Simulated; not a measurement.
# Pd4S: a trial structure relaxed, part 3 of 3

Where does Pd4S go from the start given, structure listed in a database for this formula (P-42_1c, No. 114)?

DFT PBE, scalar-relativistic, plane waves, PAW. Earlier steps stand in the parts before.

**4. Changing settings: xc r2scan, lower_state_search off**

Contents of input.yaml:

```yaml
crystal:
  lattice:
    - [5.1830267537, 0.0, 0.0]
    - [0.0, 5.1830267537, 0.0]
    - [0.0, 0.0, 5.6579716967]
  atoms:
    - { symbol: Pd, position: [0.7676321725, 0.3511555118, 0.8427004328] }
    - { symbol: Pd, position: [0.8511555118, 0.2676321725, 0.3427004328] }
    - { symbol: Pd, position: [0.1488444882, 0.7323678275, 0.3427004328] }
    - { symbol: Pd, position: [0.6488444882, 0.7676321725, 0.1572995672] }
    - { symbol: Pd, position: [0.2676321725, 0.1488444882, 0.6572995672] }
    - { symbol: Pd, position: [0.7323678275, 0.8511555118, 0.6572995672] }
    - { symbol: Pd, position: [0.2323678275, 0.6488444882, 0.8427004328] }
    - { symbol: Pd, position: [0.3511555118, 0.2323678275, 0.1572995672] }
    - { symbol: S, position: [0.5, 0.5, 0.5] }
    - { symbol: S, position: [0.0, 0.0, 0.0] }
basis:
  ecutwfc: 420
kpoints:
  mp_grid: { grid: [8, 8, 8] }
hamiltonian:
  xc: r2scan
scf:
  occupations: { method: gaussian, width: 0.1 }
  lower_state_search: "off"
output:
  forces: true
  eigenvalues: true
  stress: true
```

Command:

```sh
> dft run input.yaml --threads 1 --pin off --max-ram 2560MiB --backend cpu --events-out ev --progress --plain --runs-dir out
```

The log of the run, shortened:

```text
Warning: basis.ecutwfc = 420 eV is below the records' recommended 500 eV, and the density's cutoff is lower with it unless basis.ecutrho_ratio is high enough to keep the records' density cutoff: compare with a run at a higher cutoff
Warning: RAYON_NUM_THREADS=1 ignored (pool sized by the plan → 1); use --threads N
[...]
Pseudopotentials: kind: paw
Pseudopotential: Pd, paw, valence charge 18, recommended cutoff 500 eV (meta_gga), Pd.paw
Pseudopotential: S, paw, valence charge 6, recommended cutoff 500 eV (meta_gga), S.paw
Functional definition: r2SCAN
[...]
  atom   3  Pd     0.03499614    -0.01202133    -0.01812547
  atom   4  Pd     0.03499614     0.01202133     0.01812547
  atom   5  Pd     0.01202133     0.03499614     0.01812547
  atom   6  Pd    -0.01202133    -0.03499614     0.01812547
  atom   7  Pd    -0.01202133     0.03499614    -0.01812547
  atom   8  Pd    -0.03499614    -0.01202133     0.01812547
[...]
--- Stress (GPa, compression-positive) ---
       -3.125147       0.000000       0.000000
        0.000000      -3.125147      -0.000000
        0.000000      -0.000000      -3.094098
  P = ⅓ Tr σ = -3.1148 GPa (-31.148 kbar)
--- Band table (eV; the first three rows and the last of 75) ---
[...]
```

Wall time 68 s (1 thread of Intel Xeon 6975P-C (Granite Rapids), shared host); peak memory 1 GiB.

| run | ending | energy change | pressure (GPa) | gap (eV) | force (eV/Å) | cycles | time |
| --- | --- | --- | --- | --- | --- | --- | --- |
| step 3 | converged | - | 0.0 | 0.00 | 0.00 | - | 4.9 min |
| variant | converged | not comparable | -3.1 | 0.00 | 0.04 | 8 | 68 s |

A change of functional puts the total energy on another scale; the pressure goes from 0.0 to -3.1 GPa and the largest force goes from 0.00 to 0.04 eV/Å. The search for lower states changed too. The cutoff is under what these potentials recommend, as the log warns, so basis error is mixed in.

**5. Results**

The summary covers parts 1 to 3. Changes of volume or cell count from the first structure of part 1.

Formation energies count from the elements, computed with the same settings in runs not shown here.

```
                          quantity                                                                      value
                              cell  a = 5.183 Å, b = 5.183 Å, c = 5.658 Å, α = 90.00°, β = 90.00°, γ = 90.00°
                       space group                                                          P-42_1c (No. 114)
                            volume                                                              15.20 Å³/atom
                   gap on the mesh                                                               none (metal)
formation energy from the elements                                                             -0.182 eV/atom
```

The space group stayed P-42_1c, and from the first guess the volume went from 14.95 to 15.20 Å³/atom. With -0.18 eV/atom it lies under the elements, which doesn't yet make it stable against other compounds of them.
